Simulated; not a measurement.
**CH7AsN2: a spread of methods and bases**

How do the results and run time of CH7AsN2 respond when the settings are drawn wide?

Program: an electronic-structure code, Gaussian basis. Level of theory: the settings change from run to run. These are calculated values, not measurements.

### Step 1. The geometry

An earlier PBE0-D4 in a triple-zeta def2 set relaxation fixed the geometry.

SMILES `CN[AsH]N`, 11 atoms, charge 0, spin multiplicity 1.

Atoms are counted from 1 here; the program's logs count them from 0.

Bond lengths: C1–N2 1.447 Å, C1–H5 1.094 Å, C1–H6 1.100 Å, C1–H7 1.094 Å, N2–As3 1.840 Å, N2–H8 1.011 Å, As3–N4 1.857 Å, As3–H9 1.547 Å, N4–H10 1.011 Å, N4–H11 1.011 Å. Angles: N2–C1–H5 110.0°, N2–C1–H6 114.8°, N2–C1–H7 109.4°, H5–C1–H6 107.8°, H5–C1–H7 107.2°, H6–C1–H7 107.4°, C1–N2–As3 117.5°, C1–N2–H8 113.3°, As3–N2–H8 112.4°, N2–As3–N4 95.6°, N2–As3–H9 101.3°, N4–As3–H9 92.1°, As3–N4–H10 112.3°, As3–N4–H11 111.6°, H10–N4–H11 108.7°.

Coordinates:

```xyz
11
CH7AsN2
C    -0.3069    1.7486    0.6641
N    -0.3077    0.3069    0.5424
As    0.9280   -0.4511   -0.5905
N     0.3943   -2.2045   -0.2948
H    -0.8693    2.0500    1.5526
H    -0.7292    2.2845   -0.1988
H     0.7201    2.1008    0.7972
H    -1.2329   -0.0836    0.4215
H     0.1784   -0.3896   -1.9423
H     0.2007   -2.6969   -1.1558
H     1.0899   -2.7221    0.2251
```

### Step 2. RPA/def2-TZVPD

Options: unrestricted orbitals.

in.yaml reads:

```yaml
crystal:
  periodic: [false, false, false]
  atoms:
    - {symbol: C, position_ang: [-0.306928, 1.748601, 0.664142]}
    - {symbol: N, position_ang: [-0.307737, 0.306913, 0.542368]}
    - {symbol: As, position_ang: [0.927994, -0.451055, -0.590480]}
    - {symbol: N, position_ang: [0.394336, -2.204544, -0.294797]}
    - {symbol: H, position_ang: [-0.869287, 2.049978, 1.552559]}
    - {symbol: H, position_ang: [-0.729216, 2.284481, -0.198840]}
    - {symbol: H, position_ang: [0.720105, 2.100839, 0.797201]}
    - {symbol: H, position_ang: [-1.232864, -0.083597, 0.421544]}
    - {symbol: H, position_ang: [0.178434, -0.389603, -1.942315]}
    - {symbol: H, position_ang: [0.200736, -2.696900, -1.155784]}
    - {symbol: H, position_ang: [1.089927, -2.722115, 0.225103]}
basis:
  gaussian: {orbitals: def2-TZVPD}
magnetization: {spin_polarized: true, initial_magnetization: 0}
hamiltonian: {xc: {name: HF}}
correlation: {method: rpa}
```

The run is started by

```bash
$ dft run in.yaml --threads 4 --pin off --events-out ev --progress --plain --max-ram 10444MiB
```

The log of the run:

```text
Functional definition: HF
  name "HF"
  cite "Fock, Z. Phys. 61, 126 (1930) doi:10.1007/BF01340294"
  parent pbe
  exchange = exact_x
  correlation = 0
1593 factors; integrals over basis functions are off by at most 1.3e-3 eV
mean field evaluation 1: about -64897.4585 eV, gradient 3.0e1 eV
mean field evaluation 2: about -64897.5372 eV, gradient 3.0e1 eV
mean field evaluation 4: about -64901.5409 eV, gradient 3.0e0 eV
mean field evaluation 8: about -64901.6052 eV, gradient 2.0e-1 eV
mean field -64901.60576069 eV, -2385.0900198169 hartree, gradient 9.6e-7 eV, S^2 0.000000; 0 other end points of the search recorded, 0 dependent functions left out
12 core orbitals not correlated: weight in the atoms' cores, before any rotation towards them, 1.000 or more for the frozen orbitals, at most 0.000 for the correlated occupied ones
reference -64901.60576069 eV, -2385.0900198169 hartree; 18, 18 occupied and 198, 198 virtual orbitals, 1593 factors
Total energy: -64928.99966419 eV, -2386.0967272023 hartree
```

It took 8 s on 4 threads of Arm Neoverse V1, shared host; peak memory 0.77 GiB.

⟨S²⟩ 0.000.

### Step 3. B97M-V/aug-pcseg-2

Set apart from the defaults: the search for lower states set to light.

Edit in.yaml of step 2 so:

```diff
@@ -15,5 +15,4 @@
 basis:
-  gaussian: {orbitals: def2-TZVPD}
-magnetization: {spin_polarized: true, initial_magnetization: 0}
-hamiltonian: {xc: {name: HF}}
-correlation: {method: rpa}
+  gaussian: {orbitals: aug-pcseg-2}
+hamiltonian: {xc: {name: B97M-V}}
+scf: {lower_state_search: light}
```

The command is unchanged.

The log of the run, shortened:

```text
Functional definition: B97M-V
  name "B97M-V"
  cite "Mardirossian & Head-Gordon, J. Chem. Phys. 142, 074111 (2015) doi:10.1063/1.4907719"
  cite "Becke, J. Chem. Phys. 107, 8554 (1997) doi:10.1063/1.475007"
  cite "Vydrov & Van Voorhis, J. Chem. Phys. 133, 244103 (2010) doi:10.1063/1.3521275"
  # Of w^i u^j: cxij and so on, Table III.
[...]
  gx(w, u) = cx00 + cx01*u + cx02*u^2 + (cx10 + cx11*u)*w
  gss(w, u) = css00 + css02*u^2 + css10*w + (css32*w^3 + css42*w^4)*u^2
  gos(w, u) = cos00 + cos01*u + cos03*u^3 + cos10*w + cos32*w^3*u^2
[...]
      + integral(e_c_pw_mod_opposite_spin*gos(b97_w_opposite, b97_u_opposite)) + vv10(b, c)
1439 factors; their error is unknown
[...]
mean field -64962.87662693 eV, -2387.3416826202 hartree, gradient 4.2e-5 eV, S^2 0.000000; 0 other end points of the search recorded, 0 dependent functions left out
reference -64962.87673879 eV, -2387.3416867312 hartree; 30, 30 occupied and 328, 328 virtual orbitals, 1439 factors
Total energy: -64962.87673879 eV, -2387.3416867312 hartree
```

Wall time 18 s (4 threads of Arm Neoverse V1, shared host); peak memory 0.7 GiB.

### Step 4. r2SCAN50/def2-TZVPP

This run has charge -1, multiplicity 2, D3(BJ) with three-body dispersion, the search for lower states set to off.

Edit in.yaml of step 3 so:

```diff
@@ -15,4 +15,7 @@
 basis:
-  gaussian: {orbitals: aug-pcseg-2}
-hamiltonian: {xc: {name: B97M-V}}
-scf: {lower_state_search: light}
+  gaussian: {orbitals: def2-TZVPP}
+total_charge: -1
+magnetization: {spin_polarized: true, initial_magnetization: 1}
+hamiltonian: {xc: {name: r2SCAN50}, dispersion: d3bjatm}
+scf: {lower_state_search: off}
+output: {forces: true}
```

Launched as before.

The log of the run, shortened:

```text
Functional definition: r2SCAN50
  name "r2SCAN50"
  cite "Bursch, Neugebauer, Ehlert & Grimme, J. Chem. Phys. 156, 134105 (2022) doi:10.1063/5.0086040"
  cite "Furness, Kaplan, Ning, Perdew & Sun, J. Phys. Chem. Lett. 11, 8208 (2020) doi:10.1021/acs.jpclett.0c02405"
  cite "Furness, Kaplan, Ning, Perdew & Sun, J. Phys. Chem. Lett. 11, 9248 (2020) doi:10.1021/acs.jpclett.0c03077"
  parent r2scan
[...]
1430 factors; their error is unknown
[...]
mean field -64967.87881413 eV, -2387.5255096094 hartree, gradient 7.8e-6 eV, S^2 0.757384; 0 other end points of the search recorded, 0 dependent functions left out
[...]
reference -64967.87882254 eV, -2387.5255099183 hartree; 31, 30 occupied and 208, 209 virtual orbitals, 1430 factors
Total energy: -64967.95507290 eV, -2387.5283120675 hartree
Atom 0 at    -0.306928     1.748601     0.664142 Å, force    -0.038432    -0.541755    -0.057083 eV/Å
[...]
Atom 2 at     0.927994    -0.451055    -0.590480 Å, force     1.709327     1.069037    -0.191408 eV/Å
Atom 3 at     0.394336    -2.204544    -0.294797 Å, force    -0.892617    -0.557235     0.478657 eV/Å
Atom 4 at    -0.869287     2.049978     1.552559 Å, force     0.031330    -0.016095    -0.115034 eV/Å
Atom 5 at    -0.729216     2.284481    -0.198840 Å, force     0.149888    -0.047351     0.101570 eV/Å
Atom 6 at     0.720105     2.100839     0.797201 Å, force    -0.296648    -0.140844    -0.139961 eV/Å
Atom 7 at    -1.232864    -0.083597     0.421544 Å, force     0.474779     0.226052     0.107789 eV/Å
Atom 8 at     0.178434    -0.389603    -1.942315 Å, force    -0.260993    -0.457880    -0.184132 eV/Å
Atom 9 at     0.200736    -2.696900    -1.155784 Å, force    -0.061174    -0.145343    -0.390930 eV/Å
Atom 10 at     1.089927    -2.722115     0.225103 Å, force     0.098266     0.203279    -0.196350 eV/Å
Dipole moment:    -0.192904     0.740108     0.145525 e Å
Checks for a lower state left out: stability, starts, cluster_reference, orbital_swaps, neighbouring_geometries, increment
```

Wall time 12 s (4 threads of Arm Neoverse V1, shared host); peak memory 0.78 GiB.

Largest force 2.025 eV/Å, ⟨S²⟩ 0.757.

### Step 5. BHLYP/aug-cc-pVDZ

Set apart from the defaults: charge -1, multiplicity 2, D3(BJ) with three-body dispersion.

Edit in.yaml of step 4 so:

```diff
@@ -15,7 +15,5 @@
 basis:
-  gaussian: {orbitals: def2-TZVPP}
+  gaussian: {orbitals: aug-cc-pVDZ}
 total_charge: -1
 magnetization: {spin_polarized: true, initial_magnetization: 1}
-hamiltonian: {xc: {name: r2SCAN50}, dispersion: d3bjatm}
-scf: {lower_state_search: off}
-output: {forces: true}
+hamiltonian: {xc: {name: BHLYP}, dispersion: d3bjatm}
```

Launched as before.

The log of the run:

```text
Functional definition: BHLYP
  name "BHLYP"
  cite "Becke, J. Chem. Phys. 98, 1372 (1993) doi:10.1063/1.464304"
  cite "Becke, Phys. Rev. A 38, 3098 (1988) doi:10.1103/PhysRevA.38.3098"
  cite "Lee, Yang & Parr, Phys. Rev. B 37, 785 (1988) doi:10.1103/PhysRevB.37.785"
  parameter a = 0.5
  exchange = (1 - a)*b88_x + a*exact_x
  correlation = lyp_c
1752 factors; their error is unknown
mean field evaluation 1: about -64963.1956 eV, gradient 3.1e1 eV
mean field evaluation 2: about -64961.9494 eV, gradient 3.6e1 eV
mean field evaluation 4: about -64967.5952 eV, gradient 1.7e0 eV
mean field evaluation 8: about -64967.6288 eV, gradient 1.4e-1 eV
mean field evaluation 16: about -64967.6910 eV, gradient 5.9e-2 eV
mean field evaluation 32: about -64968.1998 eV, gradient 1.5e-1 eV
mean field -64968.24603115 eV, -2387.5390045858 hartree, gradient 5.5e-6 eV, S^2 0.750283; 9 other end points of the search recorded, 0 dependent functions left out
reference -64968.24617466 eV, -2387.5390098597 hartree; 31, 30 occupied and 137, 138 virtual orbitals, 1752 factors
Total energy: -64968.54793466 eV, -2387.5500993355 hartree
```

Wall time 24 s (4 threads of Arm Neoverse V1, shared host); peak memory 0.99 GiB.

⟨S²⟩ 0.750.

### Step 6. BLYP/aug-cc-pVDZ

Set apart from the defaults: atoms shaken by 0.15 Å, density fitting with cc-pVTZ-jkfit, D4 dispersion, the search for lower states set to full.

in.yaml reads:

```yaml
crystal:
  periodic: [false, false, false]
  atoms:
    - {symbol: C, position_ang: [-0.332459, 1.653737, 0.742590]}
    - {symbol: N, position_ang: [-0.593866, 0.179336, 0.532603]}
    - {symbol: As, position_ang: [1.020938, -0.325662, -0.518624]}
    - {symbol: N, position_ang: [0.376016, -2.261825, -0.151971]}
    - {symbol: H, position_ang: [-0.906759, 2.024325, 1.460902]}
    - {symbol: H, position_ang: [-0.924957, 2.287307, -0.227889]}
    - {symbol: H, position_ang: [0.677919, 2.354811, 0.795995]}
    - {symbol: H, position_ang: [-1.423714, -0.441339, 0.404978]}
    - {symbol: H, position_ang: [0.414904, -0.516508, -2.044620]}
    - {symbol: H, position_ang: [-0.051651, -2.478275, -1.275558]}
    - {symbol: H, position_ang: [1.231137, -2.753145, 0.302078]}
basis:
  gaussian: {orbitals: aug-cc-pVDZ, fitting: {mean_field: cc-pVTZ-jkfit}}
hamiltonian: {xc: {name: BLYP}, dispersion: d4}
scf: {lower_state_search: full}
output: {forces: true}
```

The command is unchanged.

The log of the run, shortened:

```text
Functional definition: BLYP
  name "BLYP"
  cite "Becke, Phys. Rev. A 38, 3098 (1988) doi:10.1103/PhysRevA.38.3098"
  cite "Lee, Yang & Parr, Phys. Rev. B 37, 785 (1988) doi:10.1103/PhysRevB.37.785"
[...]
654 factors; integrals over basis functions are off by at most 1.7e-1 eV
[...]
mean field -64968.18823365 eV, -2387.5368805669 hartree, gradient 6.3e-5 eV, S^2 0.000000; 2 other end points of the search recorded, 0 dependent functions left out
[...]
reference -64968.18870947 eV, -2387.5368980530 hartree; 30, 30 occupied and 138, 138 virtual orbitals, 654 factors
Total energy: -64968.64837156 eV, -2387.5537903232 hartree
Atom 0 at    -0.332459     1.653737     0.742590 Å, force    -0.911556     1.577531    -5.930197 eV/Å
Atom 1 at    -0.593866     0.179336     0.532603 Å, force     4.658493     0.840322    -0.461071 eV/Å
Atom 2 at     1.020938    -0.325662    -0.518624 Å, force    -2.564335    -2.073219     0.257052 eV/Å
Atom 3 at     0.376016    -2.261825    -0.151971 Å, force    -0.050259     0.821677    -2.667093 eV/Å
Atom 4 at    -0.906759     2.024325     1.460902 Å, force    -2.689977     1.499711     4.092148 eV/Å
Atom 5 at    -0.924957     2.287307    -0.227889 Å, force     1.496326    -1.128903     1.851761 eV/Å
Atom 6 at     0.677919     2.354811     0.795995 Å, force    -1.389229    -2.990119    -0.171599 eV/Å
Atom 7 at    -1.423714    -0.441339     0.404978 Å, force     0.261818     1.460213     0.092320 eV/Å
Atom 8 at     0.414904    -0.516508    -2.044620 Å, force     0.312595     0.417238     0.801418 eV/Å
Atom 9 at    -0.051651    -2.478275    -1.275558 Å, force     2.357084    -0.423782     3.910993 eV/Å
Atom 10 at     1.231137    -2.753145     0.302078 Å, force    -1.480960    -0.000670    -1.775732 eV/Å
Dipole moment:     0.097899     0.089262    -0.105301 e Å
```

Wall time 3.4 s (4 threads of Arm Neoverse V1, shared host); peak memory 0.27 GiB.

Largest force 6.204 eV/Å, dipole 0.81 D.

(Continued in part 2 of 2.)
